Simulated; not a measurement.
**Si2H5O2 radical: a spread of methods and bases**

Aim: run Si2H5O2 radical under a spread of inputs, and see what each costs and gives.

The runs use an electronic-structure code, Gaussian basis; the settings change from run to run.

## (1) The geometry

The geometry comes from an earlier relaxation with PBE0-D4 in a triple-zeta def2 set; it is a stationary point, not always the lowest conformer.

SMILES `O[SiH2]O[SiH2]`, 9 atoms, charge 0, spin multiplicity 2.

Atoms are counted from 1 here; the program's logs count them from 0.

Bond lengths: O1–Si2 1.638 Å, O1–H5 0.958 Å, Si2–O3 1.634 Å, Si2–H6 1.482 Å, Si2–H7 1.478 Å, O3–Si4 1.639 Å, Si4–H8 1.490 Å, Si4–H9 1.493 Å. Angles: Si2–O1–H5 118.4°, O1–Si2–O3 112.3°, O1–Si2–H6 111.1°, O1–Si2–H7 105.2°, O3–Si2–H6 105.9°, O3–Si2–H7 109.7°, H6–Si2–H7 112.7°, Si2–O3–Si4 146.2°, O3–Si4–H8 107.8°, O3–Si4–H9 109.8°, H8–Si4–H9 110.2°.

## (2) LC-wPBE/pcseg-2

This run has charge -1, multiplicity 1, the search for lower states set to off.

File in.yaml:

```yaml
crystal:
  periodic: [false, false, false]
  atoms:
    - {symbol: O, position_ang: [-1.831256, 0.590516, 0.462306]}
    - {symbol: Si, position_ang: [-0.320347, 1.145258, 0.158184]}
    - {symbol: O, position_ang: [0.745678, -0.065683, -0.098757]}
    - {symbol: Si, position_ang: [1.074140, -1.436346, -0.935675]}
    - {symbol: H, position_ang: [-2.003076, 0.175046, 1.308170]}
    - {symbol: H, position_ang: [0.207437, 1.914563, 1.310272]}
    - {symbol: H, position_ang: [-0.447235, 1.965952, -1.064404]}
    - {symbol: H, position_ang: [2.494547, -1.800960, -0.672342]}
    - {symbol: H, position_ang: [0.168711, -2.534545, -0.484856]}
basis:
  gaussian: {orbitals: pcseg-2}
total_charge: -1
hamiltonian: {xc: {name: LC-wPBE}}
scf: {lower_state_search: off}
output: {forces: true}
```

Run with:

```bash
$ dft run in.yaml --threads 2 --pin off --events-out ev --progress --plain --max-ram 32768MiB --backend cpu
```

Standard output, shortened:

```text
Functional definition: LC-wPBE
  name "LC-wPBE"
  cite "Vydrov & Scuseria, J. Chem. Phys. 125, 234109 (2006) doi:10.1063/1.2409292"
  cite "Heyd & Scuseria, J. Chem. Phys. 120, 7274 (2004) doi:10.1063/1.1668634"
  cite "Ernzerhof & Perdew, J. Chem. Phys. 109, 3313 (1998) doi:10.1063/1.476928"
  cite "Perdew, Burke & Ernzerhof, Phys. Rev. Lett. 77, 3865 (1996) doi:10.1103/PhysRevLett.77.3865"
  parent pbe
[...]
1084 factors; their error is unknown
342 factors; integrals over basis functions are off by at most 6.1e-5 eV
[...]
mean field -19928.79864432 eV, -732.3698419539 hartree, gradient 9.5e-6 eV, S^2 0.000000; 0 other end points of the search recorded, 0 dependent functions left out
[...]
reference -19928.79864433 eV, -732.3698419542 hartree; 25, 25 occupied and 173, 173 virtual orbitals, 1084 factors
Total energy: -19928.79864433 eV, -732.3698419542 hartree
Atom 0 at    -1.831256     0.590516     0.462306 Å, force    -0.591033     0.200400     0.421818 eV/Å
Atom 1 at    -0.320347     1.145258     0.158184 Å, force     1.730904    -1.833733    -0.798990 eV/Å
Atom 2 at     0.745678    -0.065683    -0.098757 Å, force    -1.283165     2.768892     2.390384 eV/Å
Atom 3 at     1.074140    -1.436346    -0.935675 Å, force    -0.044651    -0.889630    -4.065430 eV/Å
Atom 4 at    -2.003076     0.175046     1.308170 Å, force     0.136083    -0.028699    -0.214928 eV/Å
Atom 5 at     0.207437     1.914563     1.310272 Å, force    -0.162502     0.222504     0.093379 eV/Å
Atom 6 at    -0.447235     1.965952    -1.064404 Å, force    -0.141424     0.215717     0.079512 eV/Å
Atom 7 at     2.494547    -1.800960    -0.672342 Å, force     0.261647    -0.309382     1.030325 eV/Å
Atom 8 at     0.168711    -2.534545    -0.484856 Å, force     0.094142    -0.346069     1.063928 eV/Å
Dipole moment:    -0.847041     1.088280     1.184963 e Å
Checks for a lower state left out: stability, starts, cluster_reference, orbital_swaps, neighbouring_geometries, increment
```

Wall time 7 s (2 threads, shared host).

Largest force 4.162 eV/Å.

## (3) B3LYP/cc-pVTZ-DK

Options: atoms shaken by 0.08 Å, D4 dispersion, high accuracy.

File in.yaml:

```yaml
crystal:
  periodic: [false, false, false]
  atoms:
    - {symbol: O, position_ang: [-1.787664, 0.565433, 0.469059]}
    - {symbol: Si, position_ang: [-0.411500, 1.250626, 0.281428]}
    - {symbol: O, position_ang: [0.814457, -0.037820, -0.049071]}
    - {symbol: Si, position_ang: [1.217332, -1.456929, -0.906763]}
    - {symbol: H, position_ang: [-1.925984, 0.179931, 1.244656]}
    - {symbol: H, position_ang: [0.270072, 1.845145, 1.184657]}
    - {symbol: H, position_ang: [-0.420556, 2.015362, -1.150975]}
    - {symbol: H, position_ang: [2.529485, -1.844723, -0.764634]}
    - {symbol: H, position_ang: [0.061923, -2.572547, -0.544126]}
basis:
  gaussian: {orbitals: cc-pVTZ-DK}
magnetization: {spin_polarized: true, initial_magnetization: 1}
hamiltonian: {xc: {name: B3LYP}, dispersion: d4}
accuracy: high
output: {forces: true}
```

Launched as before.

Standard output, shortened:

```text
Functional definition: B3LYP
  name "B3LYP"
  cite "Stephens, Devlin, Chabalowski & Frisch, J. Phys. Chem. 98, 11623 (1994) doi:10.1021/j100096a001"
  cite "Becke, Phys. Rev. A 38, 3098 (1988) doi:10.1103/PhysRevA.38.3098"
  cite "Lee, Yang & Parr, Phys. Rev. B 37, 785 (1988) doi:10.1103/PhysRevB.37.785"
  cite "Vosko, Wilk & Nusair, Can. J. Phys. 58, 1200 (1980) doi:10.1139/p80-159"
[...]
3475 factors; integrals over basis functions are off by at most 4.3e-9 eV
[...]
mean field -19970.29003634 eV, -733.8946224869 hartree, gradient 3.3e-8 eV, S^2 0.751859; 0 other end points of the search recorded, 0 dependent functions left out
[...]
reference -19970.29008169 eV, -733.8946241532 hartree; 25, 24 occupied and 173, 174 virtual orbitals, 3475 factors
Total energy: -19970.59519664 eV, -733.9058369208 hartree
Relativity: scalar
Atom 0 at    -1.787664     0.565433     0.469059 Å, force    -2.113173     1.474110    -3.792471 eV/Å
Atom 1 at    -0.411500     1.250626     0.281428 Å, force     3.320723    -2.819259    -8.258567 eV/Å
Atom 2 at     0.814457    -0.037820    -0.049071 Å, force    -0.835628     0.218865    -0.061283 eV/Å
Atom 3 at     1.217332    -1.456929    -0.906763 Å, force    -4.784242     1.338086     0.323093 eV/Å
Atom 4 at    -1.925984     0.179931     1.244656 Å, force    -1.424757    -2.837681     5.074974 eV/Å
Atom 5 at     0.270072     1.845145     1.184657 Å, force     2.270268     2.898521     4.418587 eV/Å
Atom 6 at    -0.420556     2.015362    -1.150975 Å, force    -0.286102    -0.584564     1.851400 eV/Å
Atom 7 at     2.529485    -1.844723    -0.764634 Å, force     2.309484    -0.713340     0.718470 eV/Å
Atom 8 at     0.061923    -2.572547    -0.544126 Å, force     1.543428     1.025262    -0.274202 eV/Å
Dipole moment:    -0.195961     0.160847     0.472508 e Å
```

Run time: 52 s. Hardware: 2 threads, shared host; peak memory 1.3 GiB.

Largest force 9.337 eV/Å, dipole 2.58 D, ⟨S²⟩ 0.752.

## (4) wB97X/cc-pVTZ

Options: atoms shaken by 0.15 Å, relativity set to none, high accuracy, the search for lower states set to light.

File in.yaml:

```yaml
crystal:
  periodic: [false, false, false]
  atoms:
    - {symbol: O, position_ang: [-1.515589, 0.701708, 0.599738]}
    - {symbol: Si, position_ang: [-0.198628, 1.054130, 0.049524]}
    - {symbol: O, position_ang: [0.727435, -0.075819, -0.016644]}
    - {symbol: Si, position_ang: [1.072348, -1.511939, -0.861083]}
    - {symbol: H, position_ang: [-2.054955, 0.045093, 1.451513]}
    - {symbol: H, position_ang: [0.281654, 1.723369, 1.237130]}
    - {symbol: H, position_ang: [-0.412308, 1.801917, -1.035885]}
    - {symbol: H, position_ang: [2.343090, -1.757068, -0.810399]}
    - {symbol: H, position_ang: [0.639234, -2.815186, -0.601467]}
basis:
  gaussian: {orbitals: cc-pVTZ}
magnetization: {spin_polarized: true, initial_magnetization: 1}
hamiltonian: {xc: {name: wB97X}, pseudopotentials: {relativity: none}}
accuracy: high
scf: {lower_state_search: light}
```

Launched as before.

Standard output, shortened:

```text
Functional definition: wB97X
  name "wB97X"
  cite "Chai & Head-Gordon, J. Chem. Phys. 128, 084106 (2008) doi:10.1063/1.2834918"
  cite "Becke, J. Chem. Phys. 107, 8554 (1997) doi:10.1063/1.475007"
[...]
  # The coefficients of nought are those of the uniform gas.
[...]
      + exact_x_lr(omega)
[...]
      + integral(e_c_pw_opposite_spin*poly(b97_u_opposite, 1, cos1, cos2, cos3, cos4))
3482 factors; integrals over basis functions are off by at most 4.6e-9 eV
466 factors; integrals over basis functions are off by at most 2.6e-9 eV
[...]
mean field -19929.47112029 eV, -732.3945549901 hartree, gradient 1.0e-7 eV, S^2 0.751897; 0 other end points of the search recorded, 0 dependent functions left out
reference -19929.47111709 eV, -732.3945548725 hartree; 25, 24 occupied and 173, 174 virtual orbitals, 3482 factors
Total energy: -19929.47111709 eV, -732.3945548725 hartree
```

Wall time 82 s (2 threads, shared host); peak memory 1.9 GiB.

⟨S²⟩ 0.752.

## (5) HSE06/6-31G

This run has multiplicity 4, D3(BJ) with three-body dispersion, the search for lower states set to off.

File in.yaml:

```yaml
crystal:
  periodic: [false, false, false]
  atoms:
    - {symbol: O, position_ang: [-1.831256, 0.590516, 0.462306]}
    - {symbol: Si, position_ang: [-0.320347, 1.145258, 0.158184]}
    - {symbol: O, position_ang: [0.745678, -0.065683, -0.098757]}
    - {symbol: Si, position_ang: [1.074140, -1.436346, -0.935675]}
    - {symbol: H, position_ang: [-2.003076, 0.175046, 1.308170]}
    - {symbol: H, position_ang: [0.207437, 1.914563, 1.310272]}
    - {symbol: H, position_ang: [-0.447235, 1.965952, -1.064404]}
    - {symbol: H, position_ang: [2.494547, -1.800960, -0.672342]}
    - {symbol: H, position_ang: [0.168711, -2.534545, -0.484856]}
basis:
  gaussian: {orbitals: 6-31G}
magnetization: {spin_polarized: true, initial_magnetization: 3}
hamiltonian: {xc: {name: HSE06}, dispersion: d3bjatm}
scf: {lower_state_search: off}
```

The command is unchanged.

Standard output, shortened:

```text
Functional definition: HSE06
  name "HSE06"
  cite "Heyd, Scuseria & Ernzerhof, J. Chem. Phys. 118, 8207 (2003) doi:10.1063/1.1564060"
  cite "Krukau, Vydrov, Izmaylov & Scuseria, J. Chem. Phys. 125, 224106 (2006) doi:10.1063/1.2404663"
  cite "Heyd & Scuseria, J. Chem. Phys. 120, 7274 (2004) doi:10.1063/1.1668634"
  cite "Ernzerhof & Perdew, J. Chem. Phys. 109, 3313 (1998) doi:10.1063/1.476928"
  cite "Perdew, Burke & Ernzerhof, Phys. Rev. Lett. 77, 3865 (1996) doi:10.1103/PhysRevLett.77.3865"
  parent pbe
[...]
  # The whole range is PBE's own exchange, as in plane waves. The composition of these papers is wPBEh.
[...]
590 factors; integrals over basis functions are off by at most 2.7e-4 eV
112 factors; integrals over basis functions are off by at most 4.3e-7 eV
[...]
mean field -19908.34198366 eV, -731.6180735408 hartree, gradient 4.1e-6 eV, S^2 3.755271; 0 other end points of the search recorded, 0 dependent functions left out
reference -19908.34202794 eV, -731.6180751680 hartree; 26, 23 occupied and 28, 31 virtual orbitals, 590 factors
Total energy: -19908.47326217 eV, -731.6228979367 hartree
Checks for a lower state left out: stability, starts, cluster_reference, orbital_swaps, neighbouring_geometries, increment
```

Run time: 3.8 s. Hardware: 2 threads, shared host.

⟨S²⟩ 3.755.

## (6) r2SCAN50/x2c-TZVPPall

Options: charge +1, multiplicity 1, atoms shaken by 0.03 Å, D3(BJ) dispersion, high accuracy.

File in.yaml:

```yaml
crystal:
  periodic: [false, false, false]
  atoms:
    - {symbol: O, position_ang: [-1.808099, 0.598675, 0.408912]}
    - {symbol: Si, position_ang: [-0.317800, 1.147099, 0.170216]}
    - {symbol: O, position_ang: [0.786728, -0.102943, -0.107018]}
    - {symbol: Si, position_ang: [1.049195, -1.445174, -0.949263]}
    - {symbol: H, position_ang: [-2.007211, 0.155740, 1.287210]}
    - {symbol: H, position_ang: [0.233700, 1.934677, 1.342932]}
    - {symbol: H, position_ang: [-0.446081, 1.973706, -1.065822]}
    - {symbol: H, position_ang: [2.502398, -1.770185, -0.700700]}
    - {symbol: H, position_ang: [0.220925, -2.540412, -0.496574]}
basis:
  gaussian: {orbitals: x2c-TZVPPall}
total_charge: 1
hamiltonian: {xc: {name: r2SCAN50}, dispersion: d3bj}
accuracy: high
```

Launched as before.

Standard output, shortened:

```text
Warning: the engine holds no damping parameters fitted to this dispersion correction and functional, so the run takes those fitted to r2scan50 beside the three-body term, which d3bj leaves out (hamiltonian.dispersion, under Limitations)
Functional definition: r2SCAN50
  name "r2SCAN50"
  cite "Bursch, Neugebauer, Ehlert & Grimme, J. Chem. Phys. 156, 134105 (2022) doi:10.1063/5.0086040"
  cite "Furness, Kaplan, Ning, Perdew & Sun, J. Phys. Chem. Lett. 11, 8208 (2020) doi:10.1021/acs.jpclett.0c02405"
  cite "Furness, Kaplan, Ning, Perdew & Sun, J. Phys. Chem. Lett. 11, 9248 (2020) doi:10.1021/acs.jpclett.0c03077"
  parent r2scan
[...]
3740 factors; integrals over basis functions are off by at most 6.8e-9 eV
[...]
mean field -19957.57989577 eV, -733.4275334360 hartree, gradient 9.7e-8 eV, S^2 0.000000; 0 other end points of the search recorded, 0 dependent functions left out
reference -19957.57989638 eV, -733.4275334585 hartree; 24, 24 occupied and 192, 192 virtual orbitals, 3740 factors
Total energy: -19957.64792890 eV, -733.4300336073 hartree
Relativity: scalar
```

It took 37 s on 2 threads, shared host; peak memory 1.3 GiB.

(Part 1 of 2 ends here.)
